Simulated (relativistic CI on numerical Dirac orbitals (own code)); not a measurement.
# Ions with 41 electrons, Bh⁶⁶⁺ to Cn⁷¹⁺: levels along an isoelectronic sequence, part 2 of 2

Aim: follow the lowest levels of 41-electron ions as the nuclear charge grows, with one list of configurations.

Calculated with an in-house relativistic CI code, version 4; Dirac-Coulomb-Breit CI, KLI orbitals optimised for each configuration.

### 5 Ds⁶⁹⁺ (Z = 110)

Input settings:

```ini
atom Ds  Z=110  charge=69  electrons=41
nucleus A=282  rms_radius_fm=6.0522
hamiltonian dirac-coulomb  breit=on  qed=on  c_scale=1
orbitals kli  potential=per-configuration
slater_scale 1
correlation none
mixing on
configurations
  [Kr] 4d5
  [Kr] 4d4 5s
  [Ar] 3d10 4s2 4p5 4d6
  [Ar] 3d10 4s 4p6 4d6
  [Kr] 4d4 5p
  [Kr] 4d3 5s2
  [Kr] 4d2 5s2 5p
end
```

Result record:

```text
status: converged
levels [i, E_cm, J2, conf, term, w_term, jj, w_jj, g, tau_s]:
  - [0, 0, 5, "4s2 4p6 4d5", "2D", 0.2866, "4d5/2", 0.9965, 1.213, "-"]
  - [1, 1074005.2, 5, "4s2 4p6 4d5", "6S", 0.2764, "4d3/2^3 4d5/2^2", 0.9939, 1.307, 2.902e-08]
  - [2, 1138138.6, 7, "4s2 4p6 4d5", "4G", 0.2836, "4d3/2^3 4d5/2^2", 0.9992, 1.167, 6.791e-08]
  - [3, 1149096.1, 11, "4s2 4p6 4d5", "2H", 0.4802, "4d3/2^3 4d5/2^2", 0.999, 1.084, "-"]
  - [4, 1149473.2, 3, "4s2 4p6 4d5", "4D", 0.3663, "4d3/2^3 4d5/2^2", 0.9984, 1.099, 3.385e-08]
  - [5, 1181639.8, 9, "4s2 4p6 4d5", "2G", 0.3855, "4d3/2^3 4d5/2^2", 0.9974, 1.123, 2.954e-05]
  - [6, 1206053.9, 5, "4s2 4p6 4d5", "2D", 0.4288, "4d3/2^3 4d5/2^2", 0.9947, 1.115, 2.722e-06]
  - [7, 1227358.3, 7, "4s2 4p6 4d5", "2F", 0.3955, "4d3/2^3 4d5/2^2", 0.9976, 1.05, 1.579e-06]
  - [8, 1237010.8, 1, "4s2 4p6 4d5", "2S", 0.3795, "4d3/2^3 4d5/2^2", 0.9896, 1.675, 8.452e-06]
  - [9, 1343279.3, 3, "4s2 4p6 4d5", "2D", 0.6825, "4d3/2^3 4d5/2^2", 0.9913, 0.8115, 6.375e-07]
  - [10, 2202868.8, 5, "4s2 4p6 4d5", "6S", 0.4063, "4d3/2^2 4d5/2^3", 0.9915, 1.345, 1.631e-08]
  - [11, 2257742, 7, "4s2 4p6 4d5", "4D", 0.5216, "4d3/2^2 4d5/2^3", 0.9992, 1.205, 2.741e-08]
  - [12, 2262776.8, 11, "4s2 4p6 4d5", "4G", 0.517, "4d3/2^2 4d5/2^3", 0.999, 1.092, 4.108e-08]
  - [13, 2272774.3, 9, "4s2 4p6 4d5", "4G", 0.6611, "4d3/2^2 4d5/2^3", 0.9972, 1.139, 4.095e-08]
  - "... 26 more rows left out ..."
n_levels_all: 587
total_energy [Ha]: -40760.802682
configurations [conf, odd, states, E_av_cm, breit_Ha, qed_Ha, corr_Ha]:
  - ["4s2 4p6 4d5", 0, 252, 2.3437e+06, 71.2, 53.14, "-"]
  - ["4s2 4p6 4d4 5s", 0, 420, 1.33321e+07, 71.18, 53.26, "-"]
  - ["4s2 4p5 4d6", 1, 1260, 7.85546e+06, 71, 53.08, "-"]
  - ["4s 4p6 4d6", 0, 420, 1.40754e+07, 71.01, 52.88, "-"]
  - ["4s2 4p6 4d4 5p", 1, 1260, 1.61058e+07, 71.19, 53.17, "-"]
  - ["4s2 4p6 4d3 5s2", 0, 120, 2.44351e+07, 71.17, 53.38, "-"]
  - ["4s2 4p6 4d2 5s2 5p", 1, 270, 3.83396e+07, 71.16, 53.41, "-"]
```

Wall time 0.6 s (1 thread of Arm Neoverse N1, shared host).

### 6 Rg⁷⁰⁺ (Z = 111)

Settings: those of step 5 with these lines changed.

```diff
@@ -1,2 +1,2 @@
-atom Ds  Z=110  charge=69  electrons=41
+atom Rg  Z=111  charge=70  electrons=41
 nucleus A=282  rms_radius_fm=6.0522
```

Result record:

```text
status: converged
levels [i, E_cm, J2, conf, term, w_term, jj, w_jj, g, tau_s]:
  - [0, 0, 5, "4s2 4p6 4d5", "2D", 0.2872, "4d5/2", 0.9967, 1.212, "-"]
  - [1, 1126762.1, 5, "4s2 4p6 4d5", "6S", 0.275, "4d3/2^3 4d5/2^2", 0.9943, 1.306, 2.522e-08]
  - [2, 1191509.3, 7, "4s2 4p6 4d5", "4G", 0.2829, "4d3/2^3 4d5/2^2", 0.9993, 1.166, 5.916e-08]
  - [3, 1202450.8, 11, "4s2 4p6 4d5", "2H", 0.4808, "4d3/2^3 4d5/2^2", 0.9991, 1.084, "-"]
  - [4, 1203106.9, 3, "4s2 4p6 4d5", "4D", 0.3658, "4d3/2^3 4d5/2^2", 0.9985, 1.098, 2.953e-08]
  - [5, 1235544.3, 9, "4s2 4p6 4d5", "2G", 0.3867, "4d3/2^3 4d5/2^2", 0.9975, 1.122, 2.477e-05]
  - [6, 1260368.8, 5, "4s2 4p6 4d5", "2D", 0.4305, "4d3/2^3 4d5/2^2", 0.995, 1.115, 2.372e-06]
  - [7, 1281880.3, 7, "4s2 4p6 4d5", "2F", 0.3952, "4d3/2^3 4d5/2^2", 0.9977, 1.049, 1.38e-06]
  - [8, 1292029.7, 1, "4s2 4p6 4d5", "2S", 0.3804, "4d3/2^3 4d5/2^2", 0.9903, 1.673, 7.189e-06]
  - [9, 1399538.6, 3, "4s2 4p6 4d5", "2D", 0.6835, "4d3/2^3 4d5/2^2", 0.9919, 0.8116, 5.63e-07]
  - [10, 2308933.6, 5, "4s2 4p6 4d5", "6S", 0.4069, "4d3/2^2 4d5/2^3", 0.9921, 1.345, 1.422e-08]
  - [11, 2364452.3, 7, "4s2 4p6 4d5", "4D", 0.5216, "4d3/2^2 4d5/2^3", 0.9993, 1.205, 2.387e-08]
  - [12, 2369390.8, 11, "4s2 4p6 4d5", "4G", 0.5172, "4d3/2^2 4d5/2^3", 0.999, 1.091, 3.577e-08]
  - [13, 2379570.9, 9, "4s2 4p6 4d5", "4G", 0.6615, "4d3/2^2 4d5/2^3", 0.9974, 1.139, 3.566e-08]
  - "... 26 more rows left out ..."
n_levels_all: 587
total_energy [Ha]: -41729.292226
configurations [conf, odd, states, E_av_cm, breit_Ha, qed_Ha, corr_Ha]:
  - ["4s2 4p6 4d5", 0, 252, 2.4514e+06, 73.77, 54.99, "-"]
  - ["4s2 4p6 4d4 5s", 0, 420, 1.36437e+07, 73.76, 55.11, "-"]
  - ["4s2 4p5 4d6", 1, 1260, 8.15537e+06, 73.57, 54.93, "-"]
  - ["4s 4p6 4d6", 0, 420, 1.46469e+07, 73.58, 54.71, "-"]
  - ["4s2 4p6 4d4 5p", 1, 1260, 1.65409e+07, 73.76, 55.02, "-"]
  - ["4s2 4p6 4d3 5s2", 0, 120, 2.49511e+07, 73.74, 55.23, "-"]
  - ["4s2 4p6 4d2 5s2 5p", 1, 270, 3.91835e+07, 73.73, 55.27, "-"]
```

Wall time 0.61 s (1 thread of Arm Neoverse N1, shared host).

### 7 Cn⁷¹⁺ (Z = 112)

Settings: those of step 6 with these lines changed.

```diff
@@ -1,3 +1,3 @@
-atom Rg  Z=111  charge=70  electrons=41
-nucleus A=282  rms_radius_fm=6.0522
+atom Cn  Z=112  charge=71  electrons=41
+nucleus A=285  rms_radius_fm=6.0716
 hamiltonian dirac-coulomb  breit=on  qed=on  c_scale=1
```

Result record:

```text
status: converged
levels [i, E_cm, J2, conf, term, w_term, jj, w_jj, g, tau_s]:
  - [0, 0, 5, "4s2 4p6 4d5", "2D", 0.2879, "4d5/2", 0.9969, 1.211, "-"]
  - [1, 1181413.6, 5, "4s2 4p6 4d5", "6S", 0.2736, "4d3/2^3 4d5/2^2", 0.9947, 1.305, 2.196e-08]
  - [2, 1246774.2, 7, "4s2 4p6 4d5", "4G", 0.2823, "4d3/2^3 4d5/2^2", 0.9993, 1.166, 5.161e-08]
  - [3, 1257694.3, 11, "4s2 4p6 4d5", "2H", 0.4815, "4d3/2^3 4d5/2^2", 0.9992, 1.083, "-"]
  - [4, 1258637.4, 3, "4s2 4p6 4d5", "4D", 0.3653, "4d3/2^3 4d5/2^2", 0.9986, 1.096, 2.581e-08]
  - [5, 1291340, 9, "4s2 4p6 4d5", "2G", 0.3878, "4d3/2^3 4d5/2^2", 0.9977, 1.122, 2.08e-05]
  - [6, 1316575.6, 5, "4s2 4p6 4d5", "2D", 0.4321, "4d3/2^3 4d5/2^2", 0.9953, 1.115, 2.068e-06]
  - [7, 1338296.1, 7, "4s2 4p6 4d5", "2F", 0.395, "4d3/2^3 4d5/2^2", 0.9979, 1.049, 1.208e-06]
  - [8, 1348940, 1, "4s2 4p6 4d5", "2S", 0.3813, "4d3/2^3 4d5/2^2", 0.9909, 1.67, 6.118e-06]
  - [9, 1457688.9, 3, "4s2 4p6 4d5", "2D", 0.6844, "4d3/2^3 4d5/2^2", 0.9925, 0.8117, 4.977e-07]
  - [10, 2418794.3, 5, "4s2 4p6 4d5", "6S", 0.4075, "4d3/2^2 4d5/2^3", 0.9926, 1.345, 1.241e-08]
  - [11, 2474953.7, 7, "4s2 4p6 4d5", "4D", 0.5216, "4d3/2^2 4d5/2^3", 0.9993, 1.204, 2.082e-08]
  - [12, 2479790.8, 11, "4s2 4p6 4d5", "4G", 0.5174, "4d3/2^2 4d5/2^3", 0.9991, 1.091, 3.12e-08]
  - [13, 2490156.1, 9, "4s2 4p6 4d5", "4G", 0.6618, "4d3/2^2 4d5/2^3", 0.9975, 1.139, 3.109e-08]
  - "... 26 more rows left out ..."
n_levels_all: 587
total_energy [Ha]: -42716.767111
configurations [conf, odd, states, E_av_cm, breit_Ha, qed_Ha, corr_Ha]:
  - ["4s2 4p6 4d5", 0, 252, 2.56289e+06, 76.43, 56.85, "-"]
  - ["4s2 4p6 4d4 5s", 0, 420, 1.39557e+07, 76.42, 56.98, "-"]
  - ["4s2 4p5 4d6", 1, 1260, 8.46688e+06, 76.22, 56.79, "-"]
  - ["4s 4p6 4d6", 0, 420, 1.52415e+07, 76.23, 56.57, "-"]
  - ["4s2 4p6 4d4 5p", 1, 1260, 1.69815e+07, 76.42, 56.89, "-"]
  - ["4s2 4p6 4d3 5s2", 0, 120, 2.5464e+07, 76.41, 57.11, "-"]
  - ["4s2 4p6 4d2 5s2 5p", 1, 270, 4.00261e+07, 76.4, 57.14, "-"]
```

Run time: 0.61 s. Hardware: 1 thread of Arm Neoverse N1, shared host.

### 8 The sequence in one table

| ion | lowest level | LS (%) | jj (%) | excitation 1 (eV) | excitation 2 (eV) | excitation 3 (eV) |
| --- | --- | --- | --- | --- | --- | --- |
| Bh⁶⁶⁺ | 4d5 [4d5/2] J=5/2 | 28 | 100 | 114.89 | 122.61 | 123.92 |
| Hs⁶⁷⁺ | 4d5 [4d5/2] J=5/2 | 29 | 100 | 120.76 | 128.56 | 129.90 |
| Mt⁶⁸⁺ | 4d5 [4d5/2] J=5/2 | 29 | 100 | 126.85 | 134.72 | 136.08 |
| Ds⁶⁹⁺ | 4d5 [4d5/2] J=5/2 | 29 | 100 | 133.16 | 141.11 | 142.47 |
| Rg⁷⁰⁺ | 4d5 [4d5/2] J=5/2 | 29 | 100 | 139.70 | 147.73 | 149.08 |
| Cn⁷¹⁺ | 4d5 [4d5/2] J=5/2 | 29 | 100 | 146.48 | 154.58 | 155.93 |

### 9 Summary of results

This closing draws on all 2 parts.

| quantity | value |
| --- | --- |
| lowest level, first ion | 4d5 [4d5/2] J=5/2 |
| lowest level, last ion | 4d5 [4d5/2] J=5/2 |
| changes of the lowest level | none |
| mean jj purity of the low levels | 100 % |

In words: The lowest level stays 4d5 [4d5/2] J=5/2 throughout. Only the listed configurations are in the model, so lower levels can be missing.
